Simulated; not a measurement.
# Al2NF3: what a guessed cell relaxes into, part 2 of 2

Where does this trial cell of Al2NF3 go when cell and atoms are let free?

DFT PBE, scalar-relativistic, plane waves, PAW.

## (5) Final relaxation

The end of the coarse run is made exact in the group found at a tolerance of 0.06 Å and reduced to its primitive cell.

File input.yaml:

```yaml
crystal:
  lattice:
    - [4.6725731749, 0.0, 0.0]
    - [-2.3362865874, 4.0465670705, 0.0]
    - [0.0, 0.0, 3.3410777638]
  atoms:
    - { symbol: Al, position: [0.6666666667, 0.3333333333, 0.0] }
    - { symbol: Al, position: [0.3333333333, 0.6666666667, 0.0] }
    - { symbol: "N", position: [0.0, 0.0, 0.0], spin: 0.98 }
    - { symbol: F, position: [0.5, 0.0, 0.5] }
    - { symbol: F, position: [0.5, 0.5, 0.5] }
    - { symbol: F, position: [0.0, 0.5, 0.5] }
basis:
  ecutwfc: 420
kpoints:
  mp_grid: { grid: [12, 12, 12] }
hamiltonian:
  xc: pbe
scf:
  occupations: { method: gaussian, width: 0.1 }
output:
  forces: true
  stress: true
  eigenvalues: true
  populations: true
  write_density: true
  write_potential: true
  elf: true
  volumetric_format: npy
magnetization:
  spin_polarized: true
relax:
  adjacent_minimum: "off"
  f_tol: 0.01
  max_steps: 80
  cell: { stress_tol: 0.05 }
```

The run is started by

```sh
dft run input.yaml --threads 1 --pin off --max-ram 2560MiB --backend cpu --events-out ev --progress --plain --runs-dir out
```

Standard output:

```text
Warning: RAYON_NUM_THREADS=1 ignored (pool sized by the plan → 1); use --threads N
Engine: dft, x86_64-unknown-linux-gnu
Pseudopotentials: kind: paw
Pseudopotential: Al, paw, valence charge 3, recommended cutoff 420 eV (normal), Al.paw
Pseudopotential: N, paw, valence charge 5, recommended cutoff 420 eV (normal), N.paw
Pseudopotential: F, paw, valence charge 7, recommended cutoff 420 eV (normal), F.paw
Functional definition: PBE
  parameter kappa = 0.804
  parameter beta = 0.06672455060314922
  exchange = pbe_x(kappa = kappa, mu = beta*pi^2/3)
  correlation = pbe_c(beta = beta)
Crystal: 6 atoms, lattice volume = 63.173 Å³
Basis set: ecut = 420 eV, 1277 PW (Γ), exchange–correlation on 64×64×48 points (8 copies of the dense FFT grid, shifted against one another)
Bands: 23, of which v1, the nominal top of the filled ones, is band 16 counted from 1 (15 counted from 0)
Symmetry: 24 space group operations
Space group: P6/mmm (ITA 191), of the structure as read, at distance tolerance 4.0e-5 Å
Magnetic group: BNS 191.233 (UNI 1463), of the structure as read, at distance tolerance 4.0e-5 Å
k-points: 133 of 1728
Non-local potential: Al, projectors of the file, l = 0: 2, l = 1: 2, l = 2: 1
Non-local potential: N, projectors of the file, l = 0: 2, l = 1: 2, l = 2: 1
Non-local potential: F, projectors of the file, l = 0: 2, l = 1: 2, l = 2: 1
PAW form: soft (Blöchl's): semilocal exchange-correlation on the pseudo side does not see the compensation charge
PAW one-centre angular grid: Al, 110 points (default); XC on 64 Gauss nodes
PAW one-centre angular grid: N, 110 points (default); XC on 64 Gauss nodes
PAW one-centre angular grid: F, 110 points (default); XC on 64 Gauss nodes
Initial density: superposition of atomic densities (chi_scale 0.1, normalization cell, long waves kept (reshape's long-wave potential 0.06 eV rms))
Starting moments: Σ|m| = 0.98 μB on 1 of 6 sites
Initial wavefunctions: pseudopotential atomic-orbital guess
Functional: x = pbe(κ = 0.804, μ = 0.2195149727645171), c = pbe(β = 0.06672455060314922)
SCF iter   1: F=—  HF=-3886.212272 eV  |F-HF|=—  |Δ(HF+E_count)|=         —  Δρ=1.06e-1 (↑6.55e-2 ↓1.06e-1)  dr2=3.09e1  dr2_m=3.30e-1  M=0.032 μB ∫|m|=0.306 μB  β_m=0.30  ethr=3.10e-3  ⟨swp⟩=6.2  Hψ=29493  notcnv=0
preconditioner: auto → none  [metal: Δε(μ)=0.017 eV  Ē_g=15.264 eV  σ=0.100 eV  W_gap=0.09  n_scr=8 (ndim 8)  ℏωp=26.4 eV  f_vac=0.000  D(μ)=0.48/eV (n_scr^D=0)  sad-step TF]
SCF iter   2: F=—  HF=-3881.797750 eV  |F-HF|=—  |Δ(HF+E_count)|=    4.41e0  Δρ=3.20e-2 (↑2.76e-2 ↓3.20e-2)  dr2=4.76e0  dr2_m=5.64e-2  M=0.399 μB ∫|m|=0.564 μB  β_m=0.30  ethr=3.10e-3  ⟨swp⟩=2.8  Hψ=13672  notcnv=0  defer=641
SCF iter   3: F=—  HF=-3881.113576 eV  |F-HF|=—  |Δ(HF+E_count)|=   6.84e-1  Δρ=2.57e-2 (↑2.24e-2 ↓2.57e-2)  dr2=8.28e-1  dr2_m=6.24e-2  M=0.606 μB ∫|m|=0.751 μB  β_m=1.00  ethr=3.10e-3  ⟨swp⟩=2.3  Hψ=9801  notcnv=0  defer=549
SCF iter   4: F=—  HF=-3881.060297 eV  |F-HF|=—  |Δ(HF+E_count)|=   5.33e-2  Δρ=1.11e-2 (↑1.11e-2 ↓9.04e-3)  dr2=2.55e-1  dr2_m=2.53e-2  M=0.708 μB ∫|m|=0.841 μB  β_m=1.00  ethr=2.59e-3  ⟨swp⟩=2.1  Hψ=12977  notcnv=0  defer=548
SCF iter   5: F=—  HF=-3881.066816 eV  |F-HF|=—  |Δ(HF+E_count)|=   6.52e-3  Δρ=9.78e-3 (↑4.66e-3 ↓9.78e-3)  dr2=8.11e-2  dr2_m=2.62e-2  M=0.866 μB ∫|m|=0.991 μB  β_m=1.00  ethr=7.97e-4  ⟨swp⟩=2.0  Hψ=8244  notcnv=0  defer=564
SCF iter   6: F=—  HF=-3881.071270 eV  |F-HF|=—  |Δ(HF+E_count)|=   4.45e-3  Δρ=2.86e-3 (↑1.51e-3 ↓2.86e-3)  dr2=4.09e-3  dr2_m=9.98e-4  M=0.882 μB ∫|m|=1.019 μB  β_m=1.00  ethr=2.54e-4  ⟨swp⟩=2.0  Hψ=11185  notcnv=0  defer=558
SCF iter   7: F=—  HF=-3881.083760 eV  |F-HF|=—  |Δ(HF+E_count)|=   1.25e-2  Δρ=1.46e-3 (↑1.46e-3 ↓1.46e-3)  dr2=1.27e-2  dr2_m=1.80e-5  M=0.871 μB ∫|m|=1.011 μB  β_m=0.30  ethr=1.28e-5  ⟨swp⟩=2.2  Hψ=10322  notcnv=0  defer=553
Mixer restart at iter 7: flushing history
spin-set hold released at iteration 7 (site moments contracting): the magnetisation degrees of freedom join the quasi-Newton model from the next iteration; the mixer history was flushed
SCF iter   8: F=—  HF=-3881.089665 eV  |F-HF|=—  |Δ(HF+E_count)|=   5.90e-3  Δρ=2.39e-3 (↑1.30e-3 ↓2.39e-3)  dr2=9.01e-3  dr2_m=3.29e-4  M=0.896 μB ∫|m|=1.042 μB  β_m=0.26  ethr=1.28e-5  ⟨swp⟩=2.0  Hψ=9351  notcnv=0  defer=553
SCF iter   9: F=—  HF=-3881.090384 eV  |F-HF|=—  |Δ(HF+E_count)|=   7.18e-4  Δρ=6.53e-4 (↑5.50e-4 ↓6.53e-4)  dr2=5.03e-4  dr2_m=9.42e-5  M=0.886 μB ∫|m|=1.032 μB  β_m=0.25  ethr=1.28e-5  ⟨swp⟩=2.0  Hψ=8702  notcnv=0  defer=553
SCF iter  10: F=—  HF=-3881.094202 eV  |F-HF|=—  |Δ(HF+E_count)|=   3.82e-3  Δρ=6.44e-4 (↑3.53e-4 ↓6.44e-4)  dr2=7.51e-5  dr2_m=1.11e-4  M=0.893 μB ∫|m|=1.042 μB  β_m=0.52  ethr=1.57e-6  ⟨swp⟩=2.0  Hψ=8552  notcnv=0  defer=552
SCF iter  11: F=—  HF=-3881.095761 eV  |F-HF|=—  |Δ(HF+E_count)|=   1.56e-3  Δρ=3.23e-4 (↑1.97e-4 ↓3.23e-4)  dr2=5.81e-5  dr2_m=2.43e-5  M=0.899 μB ∫|m|=1.055 μB  β_m=0.47  ethr=2.35e-7  ⟨swp⟩=2.9  Hψ=9809  notcnv=0  defer=552
SCF iter  12: F=—  HF=-3881.095746 eV  |F-HF|=—  |Δ(HF+E_count)|=   1.54e-5  Δρ=1.27e-4 (↑7.70e-5 ↓1.27e-4)  dr2=2.14e-6  dr2_m=5.69e-6  M=0.900 μB ∫|m|=1.057 μB  β_m=0.74  ethr=1.81e-7  ⟨swp⟩=2.2  Hψ=9470  notcnv=0  defer=552
SCF iter  13: F=—  HF=-3881.095756 eV  |F-HF|=—  |Δ(HF+E_count)|=   9.91e-6  Δρ=5.21e-5 (↑3.59e-5 ↓5.21e-5)  dr2=5.69e-7  dr2_m=1.03e-6  M=0.900 μB ∫|m|=1.059 μB  β_m=0.87  ethr=6.69e-9  ⟨swp⟩=2.3  Hψ=9165  notcnv=0  defer=552
SCF iter  14: F=—  HF=-3881.095757 eV  |F-HF|=—  |Δ(HF+E_count)|=   1.41e-6  Δρ=8.03e-6 (↑6.88e-6 ↓8.03e-6)  dr2=4.30e-8  dr2_m=2.65e-8  M=0.900 μB ∫|m|=1.061 μB  β_m=0.93  ethr=3.13e-10  ⟨swp⟩=12.8  Hψ=46362  notcnv=0
iter 15 did not close the SCF: its close was put off until two iterations running show no level that it waits for move by more than its bar (scf_convergence_deferred on its scf_iter line)
SCF iter  15: F=-3881.095757 eV  HF=-3881.095757 eV  |F-HF|=3.37e-11  |Δ(HF+E_count)|=   3.86e-8  Δρ=1.98e-6 (↑1.15e-6 ↓1.98e-6)  dr2=2.19e-9  dr2_m=1.13e-9  M=0.900 μB ∫|m|=1.061 μB  β_m=0.97  ethr=1.34e-10  ⟨swp⟩=7.4  Hψ=30521  notcnv=0
SCF iter  16: F=-3881.095757 eV  HF=-3881.095757 eV  |F-HF|=9.09e-12  |Δ(HF+E_count)|=   1.81e-9  Δρ=1.51e-7 (↑9.35e-8 ↓1.51e-7)  dr2=1.80e-11  dr2_m=6.02e-12  M=0.900 μB ∫|m|=1.061 μB  ethr=6.85e-12  ⟨swp⟩=5.0  Hψ=29658  notcnv=0
SCF 1 converged in 16 iterations: F = -3881.095757 eV  dr2 = 1.80e-11
relax step   1: F+E_penalty+E_count = -3881.09575742 eV  Δ(F+E_penalty+E_count) = +0.000e0 eV  max|allowed force component| = 1.480e-16 eV/Å  Δτ_max = 0.0000 Å  P = -0.183 GPa  Ω = 63.173 Å³  (16 SCF iters, accepted)
[... 16 lines left out ...]
relax step   2: F+E_penalty+E_count = -3881.09589510 eV  Δ(F+E_penalty+E_count) = -1.377e-4 eV  max|allowed force component| = 5.551e-17 eV/Å  Δτ_max = 0.0000 Å  P = -0.147 GPa  Ω = 63.156 Å³  energy of the carried Pulay correction = +3.102e-5 eV  (6 SCF iters, dr2 threshold 5.92e-7 eV, accepted)
[... 13 lines left out ...]
relax step   3: F+E_penalty+E_count = -3881.09620698 eV  Δ(F+E_penalty+E_count) = -3.119e-4 eV  max|allowed force component| = 3.701e-17 eV/Å  Δτ_max = 0.0000 Å  P = -0.038 GPa  Ω = 63.089 Å³  energy of the carried Pulay correction = +2.997e-4 eV  (7 SCF iters, dr2 threshold 1.19e-7 eV, accepted)
[... 9 lines left out ...]
relax step   4: F+E_penalty+E_count = -3881.09591757 eV  Δ(F+E_penalty+E_count) = +2.894e-4 eV  max|allowed force component| = 3.701e-17 eV/Å  Δτ_max = 0.0000 Å  P = -0.049 GPa  Ω = 63.089 Å³  stress off target by 4.93e-2 GPa  SCF on the basis re-selected at this cell (its energy is not comparable with the rows above)  (4 SCF iters)
basis re-selected at this cell: Δ(F+E_penalty+E_count) = +2.894e-4 eV, ΔP = -0.011 GPa vs the last step (what re-selecting the basis moved, of the pressure what is left beyond the Pulay correction that the steps carried, after the strain that the cell walked since its last selection, with what the two solves' SCF thresholds leave and, on support functions, any second-order correction that the steps lacked; it is no measure of the basis error at this ecutwfc). This SCF's stress stands 4.93e-2 GPa from its target on what of the cell is left free (relax.cell.stress_tol is 5.00e-2 GPa) and its largest allowed force component is 3.70e-17 eV/Å (relax.f_tol is 1.00e-2 eV/Å): within both
SCF converged after 4 iterations
Magnetization: 0.8971 μB (16.4485 up, 15.5515 down)
Absolute magnetization: 1.0576 μB (∫|ρ↑−ρ↓|, with the PAW one-centre terms)
Spin contamination: 0.0247 ħ² per cell (⟨S²⟩ above its minimum at these occupations)
Per-site moments (μB) at R_I (Å): [(-0.010858353431272763, 0.8849144296943289), (-0.010858353431272645, 0.8849144296943287), (0.869427116654145, 1.1129036623506672), (0.0031481576102132106, 0.8849144296943287), (0.003148157610213451, 0.8849144296943289), (0.0031481576102134934, 0.8849144296943289)]
Free energy (F): -3881.095918 eV
Harris-Foulkes:  -3881.095918 eV  (|F-HF|=3.96e-11)
Internal energy: -3881.090264 eV  (E = F + TS)
E sigma→0 (E₀):  -3881.093091 eV
Entropy (-TS):   -0.005654 eV (-0.942 meV/atom)
Fermi energy:    8.192122 eV
--- Per-component energies (eV) ---
  E_band       = -74.889259
  E_kinetic    = 791.639197
  E_local      = -2023.475049  (includes V_loc(G=0)·N_el)
  E_nonlocal   = 284.501613
  E_hartree    = 766.636930
  E_xc         = -376.883098
  E_vxc        = -438.712532  (∫ρ·V_xc dr)
  E_paw        = -1660.957150  (= ΣΔE_a)
  E_vpaw       = -222.122638  (= ΣTr[D̂ρ^β])
  E_aug_tail   = 0.006336  (compensation charges beyond the density's cutoff)
  E_ewald      = -1662.559043
  E_smearing   = -0.005654  (= −TS)
  E_closure    = 0.000000  (closes the sum)
  Σ components = -3881.095918   (vs F -3881.095918, Δ=0.00e0)
--- Forces (eV/Å), atoms counted from 1 ---
  atom   1  Al     0.00000000    -0.00000000     0.00000000
  atom   2  Al     0.00000000     0.00000000     0.00000000
  atom   3  N     -0.00000000     0.00000000     0.00000000
  atom   4  F      0.00000000    -0.00000000     0.00000000
  atom   5  F     -0.00000000     0.00000000     0.00000000
  atom   6  F      0.00000000     0.00000000     0.00000000
  max |Σ_I F_I| component: 1.85e-17 eV/Å
--- Stress (GPa, compression-positive) ---
       -0.048905       0.000000       0.000000
        0.000000      -0.048905       0.000000
        0.000000       0.000000      -0.049338
  P = ⅓ Tr σ = -0.0490 GPa (-0.490 kbar)
--- Band table (eV; the first three rows and the last of 266) ---
  k-point 0 ↑: bands = ["-18.7734", "-17.3209", "-17.3209", "-5.3919", "-2.9425", "-1.0377", "-0.2302", "-0.2302", "0.4834", "0.4834", "2.8583", "2.8583", "3.0807", "4.3458", "6.1646", "6.1646", "6.8379", "9.1993", "9.1993", "12.8748", "15.4463", "16.9601", "16.9601"]
  k-point 1 ↑: bands = ["-18.7620", "-17.3162", "-17.3162", "-5.4103", "-2.9164", "-1.1908", "-0.2025", "-0.2025", "0.3891", "0.3891", "2.8624", "2.8624", "3.0838", "4.6296", "6.1135", "6.1135", "6.7479", "9.3937", "9.3937", "12.3842", "15.9727", "16.8264", "16.8264"]
  k-point 2 ↑: bands = ["-18.7303", "-17.3031", "-17.3031", "-5.4669", "-2.8435", "-1.5373", "-0.1240", "-0.1240", "0.1468", "0.1468", "2.8745", "2.8745", "3.0928", "5.3231", "5.9706", "5.9706", "6.5534", "9.9254", "9.9254", "11.4799", "16.4080", "16.5151", "16.5151"]
  k-point 132 ↓: bands = ["-17.9667", "-17.9667", "-17.2597", "-3.9517", "-2.4255", "-2.4255", "-0.5255", "-0.5255", "-0.4693", "0.7062", "2.1041", "2.1405", "2.1405", "6.2435", "6.2435", "8.3646", "10.1269", "10.1269", "11.5416", "14.7018", "14.7018", "15.6025", "15.6025"]
--- Relaxed structure (3 steps of the walk, 3 accepted, 1 SCFs on fresh bases) ---
  F+E_penalty+E_count = -3881.09591757 eV   max|allowed force component| = 3.701e-17 eV/Å   (the final SCF, on the basis selected at the relaxed cell)
  cell:  # Å, volume = 63.0892 Å³
    - [4.672983483929296, -2.8870214650968624e-11, 0.0]
    - [-2.336491741939646, 4.046922408562316, 0.0]
    - [0.0, 0.0, 3.336077882658555]
  atoms:
    - { symbol: Al, position: [0.6666666666666665, 0.33333333333333337, 0.0] }
    - { symbol: Al, position: [0.33333333333333337, 0.6666666666666669, 0.0] }
    - { symbol: N, position: [1.3321446809981882e-35, -9.708879830514065e-36, 0.0] }
    - { symbol: F, position: [0.5, 0.0, 0.5] }
    - { symbol: F, position: [0.5, 0.5, 0.5] }
    - { symbol: F, position: [2.7755575615628914e-17, 0.5, 0.5] }
--- Löwdin populations: 6 sites ---
  site symbol       q [e]    m [muB]
     0     Al      1.9985    -0.0446
     1     Al      1.9985    -0.0446
     2      N      5.4928     0.9919
     3      F      7.4203     0.0002
     4      F      7.4203     0.0002
     5      F      7.4203     0.0002
  spilling = 0.007788 (of n_electrons = 32.000000)
```

Run time: 3.9 min. Hardware: 1 thread of Intel Xeon at 2.50GHz (Skylake/Cascade Lake), shared host; peak memory 0.58 GiB.

The steps of the relaxation:

| step | energy from step 1 (eV/cell) | largest force component (eV/Å) | pressure (GPa) | volume (Å³) |
| --- | --- | --- | --- | --- |
| 1 | 0.0000 | 0.0000 | -0.18 | 63.17 |
| 2 | -0.0001 | 0.0000 | -0.15 | 63.16 |
| 3 | -0.0005 | 0.0000 | -0.04 | 63.09 |
| 4 | -0.0002 | 0.0000 | -0.05 | 63.09 |

Step 1 is the start. Step 4 repeats the geometry before it on a plane-wave basis chosen anew for that cell, so its energy need not be comparable with the rows above.

|  | before | after | change |
| --- | --- | --- | --- |
| a (Å) | 4.673 | 4.673 | 0.0 % |
| b (Å) | 4.673 | 4.673 | 0.0 % |
| c (Å) | 3.341 | 3.336 | -0.1 % |
| volume (Å³/atom) | 10.53 | 10.51 | -0.1 % |
| shortest distance (Å) | 2.147 | 2.145 | -0.1 % |
| space group (0.01 Å) | P6/mmm | P6/mmm | same |

Forces and stress were held to the start's 24 operations: a distortion of lower symmetry was not tested.

Per atom:

```
atom  moment in the atom's sphere (μB)  Löwdin electrons
 Al1                             -0.01              2.00
 Al2                             -0.01              2.00
  N3                              0.87              5.49
  F4                              0.00              7.42
  F5                              0.00              7.42
  F6                              0.00              7.42
```

The Löwdin counts miss 0.25 of the 32 electrons, which the atomic orbitals do not span, so they are no charges.

Density in a lattice plane of the grid's cell (edges 4.67 and 4.67 Å, at 0.000 of the third edge), which holds Al and N.

Ten even steps from '0' (0.05 e/Å³) to '9' (3.53 e/Å³):
```
985210000000000000012589
642100000000000000012577
311000000000000000012343
100000000000000000011111
000000000000000000000000
000000000000000000000000
000000000000000000000000
000000000000000000000000
000000000000000000000000
000000000000000000000000
000000000000000000000000
000000000000000000000000
000000000000000000000000
000000000000000000000000
000000000000000000000000
111111000000000000000000
334321000000000000000011
677521000000000000000124
998521000000000000001258
998420000000000000002489
```
Columns run along the first of these edges and rows up along the second, over one cell in 24 and 20 even steps from the bottom left corner. Atoms in the plane (fractional): Al at (0.67, 0.33), Al at (0.33, 0.67), N at (0.00, 1.00).

ELF in the same plane.

Ten even steps from ' ' (0.03) to '@' (0.85):
```
--##@@@@%%**++==++++********++====++##@@@@@@**--
%%@@@@%%##++++++++++++******++++++**##@@@@@@%%##
@@@@%%##++++**++====----==++**++++**##@@@@@@@@@@
%%##**++++**++--..    ..--++**++++++##%%@@@@@@@@
**++==++**++::          ::++**++==++**####%%####
====++++++::    ....    --++++++====++++****++==
==++++++--    ....    ..==++++======++++++++====
++****++::          ..==****++++++++******++++++
******++::        ::==**********++++++++++++****
******++==::::::==++**********++==::::::==++****
******++++++++++++**********==::        ::++****
++++++++******++++++++****==..          ::++****
======++++++++======++++==..    ....    --++++++
====++****++++====++++++--    ....    ::++++++==
**####%%####**++==++**++::          ::++**++==++
%%@@@@@@@@%%##++++++**++--..    ..--++**++++**##
@@@@@@@@@@@@##**++++**++==----====++**++++##%%@@
%%##%%@@@@@@##**++++++******++++++++++++##%%@@@@
----**@@@@@@##++====++********++++==++**%%@@@@##
  ::##@@@@%%**====++++******++++====**%%@@@@##::
```
Columns run along the first of these edges and rows up along the second, over one cell in 24 and 20 even steps from the bottom left corner. Atoms in the plane (fractional): Al at (0.67, 0.33), Al at (0.33, 0.67), N at (0.00, 1.00).

Both are smooth fields of the valence electrons: close to the nuclei they are not physical.

Spin density (up less down) in a lattice plane of the grid's cell (edges 4.67 and 4.67 Å, at 0.000 of the third edge), which holds Al and N.

Ten even steps from '0' (-0.01 e/Å³) to '9' (0.62 e/Å³):
```
411000000000000000000114
110000000000000000000111
000000000000000000000000
000000000000000000000000
000000000000000000000000
000000000000000000000000
000000000000000000000000
000000000000000000000000
000000000000000000000000
000000000000000000000000
000000000000000000000000
000000000000000000000000
000000000000000000000000
000000000000000000000000
000000000000000000000000
000000000000000000000000
000000000000000000000000
111100000000000000000001
441100000000000000000011
941100000000000000000114
```
Columns run along the first of these edges and rows up along the second, over one cell in 24 and 20 even steps from the bottom left corner. Atoms in the plane (fractional): Al at (0.67, 0.33), Al at (0.33, 0.67), N at (0.00, 1.00).

Outside the cores ELF peaks at 0.85 in the shell around N, 0.6 Å from N; 0.84 beside F, off the lines to its neighbours, 0.6 Å from F; 0.82 in the shell around F, 0.6 Å from F.

## (6) Summary of results

What follows sums up all 2 parts. Changes of volume or cell count from the first structure of part 1.

| quantity | value |
| --- | --- |
| symmetry at the end (tolerance 0.05 Å) | space group P6/mmm (No. 191) |
| conventional cell | a = 4.673 Å, b = 4.673 Å, c = 3.336 Å, α = 90.00°, β = 90.00°, γ = 120.00° |
| volume | 10.51 Å³/atom |
| energy over the elements (uncorrected; H, N, O, F and Cl as molecules) | -0.88 eV/atom |
| gap on the mesh | none (metal) |
| total moment | 0.90 μB/cell |

**Reading.** The space group P6/mmm (No. 191) is kept, and the volume per atom shrinks by 12.6 % from the first guess. It lies below the elements, which doesn't yet make it stable: competing phases were not computed in this session. No finished test with a distortion of lower symmetry is shown, so the end may be a saddle point. Other magnetic orders were not searched.
